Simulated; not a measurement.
# Al2GaN3: Re on a Ga site

Aim: put Re on a Ga site into a supercell of Al2GaN3 (Cm host), relax it, and see where its spin, its levels and any extra charge sit.

Computed with an electronic-structure code (DFT PBE, scalar-relativistic, plane waves, PAW, unless a step's input says otherwise).

**1. The starting structure**

Symmetry: Cm, No. 8, monoclinic system. The conventional cell has a = 11.479 Å, b = 3.132 Å, c = 7.414 Å, α = 90.00°, β = 104.82°, γ = 90.00°. Al (site symmetry m) has 4 N at 1.88 to 1.91 Å in its first shell of neighbours. Al (site symmetry m) has 4 N at 1.89 to 1.90 Å in its first shell of neighbours. Around Al (site symmetry m) lie 4 N at 1.90 to 1.91 Å. Around Al (site symmetry m) lie 4 N at 1.90 Å. Around Ga (site symmetry m) lie 4 N at 1.93 to 1.96 Å. N (site symmetry m) has 3 Al at 1.90 Å and 1 Ga at 1.96 Å in its first shell of neighbours. N (site symmetry m) is surrounded by 3 Al at 1.89 to 1.90 Å and 1 Ga at 1.96 Å. Only part of the 12 independent sites is listed.

As a file:

```
CELL_PARAMETERS angstrom
0.00000 -6.26432 0.00000
-3.84332 -1.56608 -7.16784
7.63552 -1.56608 -7.16784
ATOMIC_POSITIONS crystal
Al 0.09732 0.86126 0.74945
Al 0.34732 0.36126 0.24945
Al 0.59732 0.86126 0.74945
Al 0.84732 0.36126 0.24945
Al 0.19416 0.72275 0.50061
Al 0.44416 0.22275 0.00061
Al 0.69416 0.72275 0.50061
Al 0.94416 0.22275 0.00061
Al 0.11110 0.55486 0.00073
Al 0.61110 0.55486 0.00073
Al 0.36110 0.05486 0.50073
Al 0.86110 0.05486 0.50073
Al 0.02833 0.38928 0.49741
Al 0.52833 0.38928 0.49741
Al 0.27833 0.88928 0.99741
Al 0.77833 0.88928 0.99741
Ga 0.01446 0.69374 0.24844
Ga 0.51445 0.69374 0.24844
Ga 0.26445 0.19374 0.74844
Ga 0.76445 0.19374 0.74844
Ga 0.18041 0.02960 0.24875
Ga 0.68041 0.02960 0.24875
Ga 0.43041 0.52960 0.74875
Ga 0.93041 0.52960 0.74875
N 0.04630 0.75998 0.05483
N 0.54630 0.75998 0.05483
N 0.29630 0.25998 0.55483
N 0.79630 0.25998 0.55483
N 0.21322 0.09222 0.05491
N 0.71322 0.09222 0.05491
N 0.46322 0.59222 0.55491
N 0.96322 0.59222 0.55491
N 0.12872 0.92431 0.56080
N 0.37872 0.42431 0.06080
N 0.62872 0.92431 0.56080
N 0.87872 0.42431 0.06080
N 0.22531 0.78458 0.31417
N 0.72531 0.78458 0.31417
N 0.47531 0.28458 0.81417
N 0.97531 0.28458 0.81417
N 0.14092 0.62312 0.81320
N 0.39092 0.12312 0.31320
N 0.64092 0.62311 0.81320
N 0.89092 0.12311 0.31320
N 0.06095 0.44653 0.30967
N 0.56095 0.44653 0.30967
N 0.31095 0.94653 0.80967
N 0.81095 0.94653 0.80967
```

The runs take a perfect supercell of 48 atoms; the defect goes to fractional position (0.015, 0.694, 0.248).

**2. The perfect supercell**

Contents of input.yaml:

```yaml
crystal:
  lattice:
    - [1.0e-06, -6.264317, -1.0e-06]
    - [-3.843322, -1.566079, -7.167839]
    - [7.635524, -1.566079, -7.167839]
  atoms:
    - { symbol: Al, position: [0.097322, 0.861258, 0.749453] }
    - { symbol: Al, position: [0.347322, 0.361258, 0.249453] }
    - { symbol: Al, position: [0.597322, 0.861258, 0.749453] }
    - { symbol: Al, position: [0.847322, 0.361258, 0.249453] }
    - { symbol: Al, position: [0.19416, 0.722752, 0.500609] }
    - { symbol: Al, position: [0.44416, 0.222752, 0.000609] }
    - { symbol: Al, position: [0.69416, 0.722752, 0.500609] }
    - { symbol: Al, position: [0.94416, 0.222752, 0.000609] }
    - { symbol: Al, position: [0.111101, 0.554865, 0.000732] }
    - { symbol: Al, position: [0.611101, 0.554865, 0.000732] }
    - { symbol: Al, position: [0.361101, 0.054865, 0.500732] }
    - { symbol: Al, position: [0.861101, 0.054865, 0.500732] }
    - { symbol: Al, position: [0.028329, 0.389279, 0.497406] }
    - { symbol: Al, position: [0.528329, 0.389279, 0.497406] }
    - { symbol: Al, position: [0.278329, 0.889279, 0.997406] }
    - { symbol: Al, position: [0.778329, 0.889279, 0.997406] }
    - { symbol: Ga, position: [0.014455, 0.693737, 0.248442] }
    - { symbol: Ga, position: [0.514455, 0.693737, 0.248442] }
    - { symbol: Ga, position: [0.264455, 0.193737, 0.748442] }
    - { symbol: Ga, position: [0.764455, 0.193737, 0.748442] }
    - { symbol: Ga, position: [0.180412, 0.029604, 0.248747] }
    - { symbol: Ga, position: [0.680412, 0.029604, 0.248747] }
    - { symbol: Ga, position: [0.430412, 0.529604, 0.748747] }
    - { symbol: Ga, position: [0.930412, 0.529604, 0.748747] }
    - { symbol: "N", position: [0.046299, 0.759976, 0.054829] }
    - { symbol: "N", position: [0.546299, 0.759976, 0.054829] }
    - { symbol: "N", position: [0.296299, 0.259976, 0.554829] }
    - { symbol: "N", position: [0.796299, 0.259976, 0.554829] }
    - { symbol: "N", position: [0.213217, 0.092221, 0.054912] }
    - { symbol: "N", position: [0.713217, 0.092221, 0.054912] }
    - { symbol: "N", position: [0.463217, 0.592221, 0.554912] }
    - { symbol: "N", position: [0.963217, 0.592221, 0.554912] }
    - { symbol: "N", position: [0.128724, 0.924308, 0.560796] }
    - { symbol: "N", position: [0.378724, 0.424308, 0.060796] }
    - { symbol: "N", position: [0.628724, 0.924308, 0.560796] }
    - { symbol: "N", position: [0.878724, 0.424308, 0.060796] }
    - { symbol: "N", position: [0.225312, 0.784584, 0.314169] }
    - { symbol: "N", position: [0.725312, 0.784584, 0.314169] }
    - { symbol: "N", position: [0.475312, 0.284584, 0.814169] }
    - { symbol: "N", position: [0.975312, 0.284584, 0.814169] }
    - { symbol: "N", position: [0.140922, 0.623115, 0.813196] }
    - { symbol: "N", position: [0.390922, 0.123115, 0.313196] }
    - { symbol: "N", position: [0.640922, 0.623115, 0.813196] }
    - { symbol: "N", position: [0.890922, 0.123115, 0.313196] }
    - { symbol: "N", position: [0.060948, 0.446534, 0.309674] }
    - { symbol: "N", position: [0.560948, 0.446534, 0.309674] }
    - { symbol: "N", position: [0.310948, 0.946534, 0.809674] }
    - { symbol: "N", position: [0.810948, 0.946534, 0.809674] }
basis:
  ecutwfc: 420
  fft_grid_basis: typed
kpoints:
  mp_grid: { grid: [2, 2, 1] }
hamiltonian:
  xc: pbe
  pseudopotentials: { kind: paw }
scf:
  occupations: { method: gaussian, width: 0.05 }
output:
  forces: true
  stress: false
  eigenvalues: true
  bader: false
  write_density: true
  volumetric_format: npy
```

Started as:

```bash
> dft run input.yaml --threads 4 --pin off --max-ram 10240MiB --backend cpu --events-out ev --progress --plain --runs-dir out
```

Output (excerpt; [...] marks lines left out):

```text
Warning: RAYON_NUM_THREADS=4 ignored (pool sized by the plan → 4); use --threads N
[...]
Pseudopotentials: kind: paw
Pseudopotential: Al, paw, valence charge 3, recommended cutoff 420 eV (normal), Al.paw
Pseudopotential: Ga, paw, valence charge 13, recommended cutoff 420 eV (normal), Ga.paw
Pseudopotential: N, paw, valence charge 5, recommended cutoff 420 eV (normal), N.paw
Functional definition: PBE
[...]
Crystal: 48 atoms, lattice volume = 515.419 Å³
Basis set: ecut = 420 eV, 10085 PW (Γ), exchange–correlation on 90×120×144 points (8 copies of the dense FFT grid, shifted against one another)
Bands: 184, of which v1, the nominal top of the filled ones, is band 136 counted from 1 (135 counted from 0)
[...]
SCF iter   7: F=-48130.695524 eV  HF=-48130.695524 eV  |F-HF|=1.68e-8  |Δ(HF+E_count)|=   4.59e-7  Δρ=3.33e-6  dr2=5.10e-8  ethr=3.68e-11  ⟨swp⟩=8.2  Hψ=2561  notcnv=0
[...]
SCF converged after 7 iterations
Free energy (F): -48130.695524 eV
[...]
E sigma→0 (E₀):  -48130.695524 eV
Fermi energy:    9.746175 eV
[...]
--- Forces (eV/Å), atoms counted from 1 ---
  atom   1  Al    -0.00007961    -0.00672124     0.00269149
  atom   2  Al    -0.00007961    -0.00672124     0.00269149
  atom   3  Al    -0.00007961    -0.00672124     0.00269149
  atom   4  Al    -0.00007961    -0.00672124     0.00269149
  atom   5  Al     0.00512176     0.01056109    -0.01588148
  atom   6  Al     0.00512176     0.01056109    -0.01588148
  atom   7  Al     0.00512176     0.01056109    -0.01588148
  atom   8  Al     0.00512176     0.01056109    -0.01588148
[...]
--- Band table (eV) ---
[...]
```

Wall time 4.8 s (4 threads of AMD EPYC 7R43 (Zen 3), shared host); peak memory 2 GiB.

**3. Relaxing the defect cell**


Contents of input.yaml:

```yaml
crystal:
  lattice:
    - [1.0e-06, -6.264317, -1.0e-06]
    - [-3.843322, -1.566079, -7.167839]
    - [7.635524, -1.566079, -7.167839]
  atoms:
    - { symbol: Al, position: [0.097322, 0.861258, 0.749453] }
    - { symbol: Al, position: [0.353937771, 0.3595970633, 0.248062282] }
    - { symbol: Al, position: [0.597322, 0.861258, 0.749453] }
    - { symbol: Al, position: [0.8517078455, 0.3615623738, 0.2542143482] }
    - { symbol: Al, position: [0.1913923681, 0.7242390944, 0.4957851627] }
    - { symbol: Al, position: [0.44416, 0.222752, 0.000609] }
    - { symbol: Al, position: [0.6951307909, 0.7241590011, 0.4988170297] }
    - { symbol: Al, position: [0.94416, 0.222752, 0.000609] }
    - { symbol: Al, position: [0.1117169548, 0.5548346483, -0.001893819] }
    - { symbol: Al, position: [0.611101, 0.554865, 0.000732] }
    - { symbol: Al, position: [0.361101, 0.054865, 0.500732] }
    - { symbol: Al, position: [0.861101, 0.054865, 0.500732] }
    - { symbol: Al, position: [0.0316433355, 0.3890811795, 0.4925824066] }
    - { symbol: Al, position: [0.528329, 0.389279, 0.497406] }
    - { symbol: Al, position: [0.2769979465, 0.883717708, 1.0010616646] }
    - { symbol: Al, position: [0.7739395894, 0.8829980323, 1.0049160878] }
    - { symbol: Re, position: [0.0129365406, 0.6848240543, 0.2570881659], spin: 0.5 }
    - { symbol: Ga, position: [0.5206338114, 0.6938729049, 0.256753787] }
    - { symbol: Ga, position: [0.264455, 0.193737, 0.748442] }
    - { symbol: Ga, position: [0.764455, 0.193737, 0.748442] }
    - { symbol: Ga, position: [0.1756239694, 0.0291144733, 0.247769753] }
    - { symbol: Ga, position: [0.6776571787, 0.0300910495, 0.2494016481] }
    - { symbol: Ga, position: [0.430412, 0.529604, 0.748747] }
    - { symbol: Ga, position: [0.930412, 0.529604, 0.748747] }
    - { symbol: "N", position: [0.0491031741, 0.7588552733, 0.0532337891], spin: 0.5 }
    - { symbol: "N", position: [0.546299, 0.759976, 0.054829] }
    - { symbol: "N", position: [0.296299, 0.259976, 0.554829] }
    - { symbol: "N", position: [0.796299, 0.259976, 0.554829] }
    - { symbol: "N", position: [0.213217, 0.092221, 0.054912] }
    - { symbol: "N", position: [0.713217, 0.092221, 0.054912] }
    - { symbol: "N", position: [0.463217, 0.592221, 0.554912] }
    - { symbol: "N", position: [0.9556272403, 0.5874114791, 0.55519652] }
    - { symbol: "N", position: [0.128724, 0.924308, 0.560796] }
    - { symbol: "N", position: [0.378724, 0.424308, 0.060796] }
    - { symbol: "N", position: [0.628724, 0.924308, 0.560796] }
    - { symbol: "N", position: [0.878724, 0.424308, 0.060796] }
    - { symbol: "N", position: [0.2216405872, 0.7871984114, 0.3141674355], spin: 0.5 }
    - { symbol: "N", position: [0.7243324416, 0.789258918, 0.3156572024], spin: 0.5 }
    - { symbol: "N", position: [0.475312, 0.284584, 0.814169] }
    - { symbol: "N", position: [0.975312, 0.284584, 0.814169] }
    - { symbol: "N", position: [0.140922, 0.623115, 0.813196] }
    - { symbol: "N", position: [0.390922, 0.123115, 0.313196] }
    - { symbol: "N", position: [0.640922, 0.623115, 0.813196] }
    - { symbol: "N", position: [0.890922, 0.123115, 0.313196] }
    - { symbol: "N", position: [0.0613346295, 0.4418681311, 0.3042956094], spin: 0.5 }
    - { symbol: "N", position: [0.560948, 0.446534, 0.309674] }
    - { symbol: "N", position: [0.310948, 0.946534, 0.809674] }
    - { symbol: "N", position: [0.810948, 0.946534, 0.809674] }
magnetization:
  spin_polarized: true
basis:
  ecutwfc: 420
  fft_grid_basis: typed
kpoints:
  mp_grid: { grid: [2, 2, 1] }
hamiltonian:
  xc: pbe
  pseudopotentials: { kind: paw }
scf:
  occupations: { method: gaussian, width: 0.05 }
output:
  forces: true
  stress: false
  eigenvalues: false
  bader: false
  write_density: false
  volumetric_format: npy
  populations: true
relax:
  adjacent_minimum: "off"
  max_steps: 30
  f_tol: 0.05
```

Started as:

```bash
> dft run input.yaml --threads 4 --pin off --max-ram 10240MiB --backend cpu --events-out ev --progress --plain --runs-dir out
```

Output:

```text
settings of this run that can trade accuracy for cost: output.eigenvalues: false. Do not mix this run's numbers with those of runs without the same settings; the input reference describes each key
Warning: RAYON_NUM_THREADS=4 ignored (pool sized by the plan → 4); use --threads N
Engine: dft, x86_64-unknown-linux-gnu
[... 2 set-up lines as earlier in the session ...]
Pseudopotential: Re, paw, valence charge 15, recommended cutoff 420 eV (normal), Re.paw
[... 3 set-up lines as earlier in the session ...]
  parameter kappa = 0.804
  parameter beta = 0.06672455060314922
  exchange = pbe_x(kappa = kappa, mu = beta*pi^2/3)
  correlation = pbe_c(beta = beta)
Crystal: 48 atoms, lattice volume = 515.419 Å³
Basis set: ecut = 420 eV, 10085 PW (Γ), exchange–correlation on 90×120×144 points (8 copies of the dense FFT grid, shifted against one another)
Bands: 187, of which v1, the nominal top of the filled ones, is band 137 counted from 1 (136 counted from 0)
Symmetry: 1 space group operations
Space group: P1 (ITA 1), of the structure as read, at distance tolerance 8.0e-5 Å
Magnetic group: BNS 1.1 (UNI 1), of the structure as read, at distance tolerance 8.0e-5 Å
k-points: 4
Non-local potential: Al, projectors of the file, l = 0: 2, l = 1: 2, l = 2: 1
Non-local potential: Re, projectors of the file, l = 0: 3, l = 1: 2, l = 2: 2, l = 3: 1
Non-local potential: Ga, projectors of the file, l = 0: 2, l = 1: 2, l = 2: 3, l = 3: 1
Non-local potential: N, projectors of the file, l = 0: 2, l = 1: 2, l = 2: 1
PAW form: soft (Blöchl's): semilocal exchange-correlation on the pseudo side does not see the compensation charge
PAW one-centre angular grid: Al, 110 points (default); XC on 64 Gauss nodes
PAW one-centre angular grid: Re, 590 points (default); XC on 64 Gauss nodes
PAW one-centre angular grid: Ga, 590 points (default); XC on 64 Gauss nodes
PAW one-centre angular grid: N, 110 points (default); XC on 64 Gauss nodes
Initial density: superposition of atomic densities (chi_scale 0.1, normalization cell, long waves kept (reshape's long-wave potential 0.21 eV rms))
Starting moments: Σ|m| = 2.5 μB on 5 of 48 sites
Initial wavefunctions: pseudopotential atomic-orbital guess
Functional: x = pbe(κ = 0.804, μ = 0.2195149727645171), c = pbe(β = 0.06672455060314922)
SCF iter   1: F=—  HF=-55212.806915 eV  |F-HF|=—  |Δ(HF+E_count)|=         —  Δρ=6.21e-2 (↑6.17e-2 ↓6.21e-2)  dr2=8.74e1  dr2_m=3.16e-1  M=0.981 μB ∫|m|=1.096 μB  β_m=0.30  ethr=3.10e-3  ⟨swp⟩=5.9  Hψ=5878  notcnv=0  defer=91
Mixer restart at iter 1: flushing history
preconditioner: auto → Kerker (q_TF=auto, 2.456 Å⁻¹)  [metal: Δε(μ)=0.024 eV  Ē_g=15.675 eV  σ=0.050 eV  W_gap=0.27  n_scr=132 (ndim 8)  ℏωp=26.7 eV  f_vac=0.000  D(μ)=5.98/eV (n_scr^D=24)]
spin=Collinear: Kerker preconditioning applied to the charge; magnetization (m = ρ↑ − ρ↓) channel mixes plain (no charge-response kernel on spin).
SCF iter   2: F=—  HF=-55204.818191 eV  |F-HF|=—  |Δ(HF+E_count)|=    7.99e0  Δρ=3.82e-2 (↑3.65e-2 ↓3.82e-2)  dr2=3.17e1  dr2_m=2.11e-1  M=0.621 μB ∫|m|=0.824 μB  β_m=0.50  ethr=3.10e-3  ⟨swp⟩=2.0  Hψ=2573  notcnv=0  defer=356
preconditioner: auto → Resta (q_TF=auto, 2.456 Å⁻¹)  ε∞=4.0  [insulator: Δε(μ)=0.056 eV  Ē_g=15.306 eV  σ=0.050 eV  W_gap=0.57  n_scr=132 (ndim 8)  ℏωp=26.7 eV  f_vac=0.000  D(μ)=4.89/eV (n_scr^D=22)  ε∞_Penn≈4.0]
spin=Collinear: Resta preconditioning applied to the charge; magnetization (m = ρ↑ − ρ↓) channel mixes plain (no charge-response kernel on spin).
SCF iter   3: F=—  HF=-55208.575224 eV  |F-HF|=—  |Δ(HF+E_count)|=    3.76e0  Δρ=1.46e-2 (↑1.27e-2 ↓1.46e-2)  dr2=3.07e0  dr2_m=4.35e-2  M=0.384 μB ∫|m|=0.494 μB  β_m=0.73  ethr=3.10e-3  ⟨swp⟩=3.0  Hψ=2623  notcnv=0  defer=356
[... 115 lines left out ...]
    - { symbol: Ga, position: [0.2649824585386089, 0.19212264100511345, 0.7478821919723119] }
    - { symbol: Ga, position: [0.7643076920322046, 0.19268523906983942, 0.7473828553219704] }
    - { symbol: Ga, position: [0.1814424588058292, 0.03723670803363202, 0.24450054544921376] }
    - { symbol: Ga, position: [0.6781711933113689, 0.033490519318890216, 0.24417229460771853] }
    - { symbol: Ga, position: [0.42801591147060003, 0.5282898696548803, 0.7499435680334979] }
    - { symbol: Ga, position: [0.9313361050827996, 0.5308275357323158, 0.7467162879918209] }
    - { symbol: N, position: [0.04574150283910711, 0.755474230074993, 0.06698153495582343] }
    - { symbol: N, position: [0.5485737525822838, 0.7599058338039953, 0.05112732833161773] }
    - { symbol: N, position: [0.2978845126653641, 0.25905050034929533, 0.5548759916942174] }
    - { symbol: N, position: [0.7954190252485547, 0.2586954470041491, 0.5542167881525099] }
    - { symbol: N, position: [0.21407277636530586, 0.09401875696370172, 0.05231375811223524] }
    - { symbol: N, position: [0.7147990146042675, 0.09323389031360099, 0.05207472656035408] }
    - { symbol: N, position: [0.4619352197055984, 0.5896556375181413, 0.5570252968466597] }
    - { symbol: N, position: [0.9640329286577038, 0.5944763580756657, 0.5467636494575665] }
    - { symbol: N, position: [0.128788371644256, 0.9250395433974122, 0.5614152519574771] }
    - { symbol: N, position: [0.38166724612128705, 0.4241082741671432, 0.05785698392522688] }
    - { symbol: N, position: [0.6277960366734667, 0.9248661685872367, 0.5631715507195747] }
    - { symbol: N, position: [0.8784268725938755, 0.42347837882717787, 0.05839714994881705] }
    - { symbol: N, position: [0.23890035191732473, 0.794005289445101, 0.3159998863566832] }
    - { symbol: N, position: [0.7051488011840361, 0.7914039422544136, 0.318555494072214] }
    - { symbol: N, position: [0.4753111783630585, 0.2838912061285179, 0.8127000610591949] }
    - { symbol: N, position: [0.9752658848848912, 0.28663426324715197, 0.8106077040773956] }
    - { symbol: N, position: [0.1388745926031668, 0.6229171035378127, 0.8146285543025571] }
    - { symbol: N, position: [0.3923620842334684, 0.12435491068382776, 0.3129750324774234] }
    - { symbol: N, position: [0.6415688021985981, 0.6230257505173808, 0.8103808233846692] }
    - { symbol: N, position: [0.8890904181591263, 0.12018213252093252, 0.312566262559579] }
    - { symbol: N, position: [0.06443973773575243, 0.4283403825343541, 0.3090150892103309] }
    - { symbol: N, position: [0.5605804773963158, 0.44787083877914047, 0.3079855617904557] }
    - { symbol: N, position: [0.30851249732886665, 0.9449996940764975, 0.8121742302720117] }
    - { symbol: N, position: [0.8121457559623739, 0.9455519263288841, 0.8116090561601624] }
--- Löwdin populations: 48 sites ---
  site symbol       q [e]    m [muB]
     0     Al      1.8945     0.0000
     1     Al      1.9123    -0.0000
     2     Al      1.8903     0.0000
     3     Al      1.9113     0.0000
     4     Al      1.9132    -0.0000
     5     Al      1.8826    -0.0000
     6     Al      1.9094    -0.0000
     7     Al      1.8848     0.0000
     8     Al      1.9122     0.0000
     9     Al      1.8910     0.0000
    10     Al      1.8905    -0.0000
    11     Al      1.8927    -0.0000
    12     Al      1.9189    -0.0000
    13     Al      1.8869    -0.0000
    14     Al      1.9028     0.0000
    15     Al      1.9049    -0.0000
    16     Re     14.1481     0.0000
    17     Ga     12.2954     0.0000
    18     Ga     12.2470     0.0000
    19     Ga     12.2468     0.0000
    20     Ga     12.2677     0.0000
    21     Ga     12.2738    -0.0000
    22     Ga     12.2470    -0.0000
    23     Ga     12.2401    -0.0000
    24      N      5.9243     0.0000
    25      N      5.9594    -0.0000
    26      N      5.9650     0.0000
    27      N      5.9643     0.0000
    28      N      5.9585     0.0000
    29      N      5.9575    -0.0000
    30      N      5.9698    -0.0000
    31      N      5.9363    -0.0000
    32      N      6.0276    -0.0000
    33      N      6.0275    -0.0000
    34      N      6.0289    -0.0000
    35      N      6.0290    -0.0000
    36      N      5.7431     0.0000
    37      N      5.7403    -0.0000
    38      N      5.8236    -0.0000
    39      N      5.8162     0.0000
    40      N      5.8876    -0.0000
    41      N      5.8890     0.0000
    42      N      5.8933     0.0000
    43      N      5.8918     0.0000
    44      N      5.9063    -0.0000
    45      N      5.9600     0.0000
    46      N      5.9621     0.0000
    47      N      5.9624    -0.0000
  spilling = 0.005154 (of n_electrons = 274.000000)
settings of this run that can trade accuracy for cost: output.eigenvalues: false. Do not mix this run's numbers with those of runs without the same settings; the input reference describes each key
```

Run time: 99 s. Hardware: 4 threads of AMD EPYC 7R43 (Zen 3), shared host; peak memory 2.4 GiB.

| step | energy from step 1 (eV) | largest force component (eV/Å) |
| --- | --- | --- |
| 1 | 0.000 | 2.047 |
| 2 | -0.642 | 0.822 |
| 3 | -0.905 | 0.322 |
| 4 | -0.916 | 0.510 |
| 5 | -0.948 | 0.323 |
| 6 | -0.936 | 0.378 |
| 7 | -0.955 | 0.030 |

(Continued in part 2 of 4.)
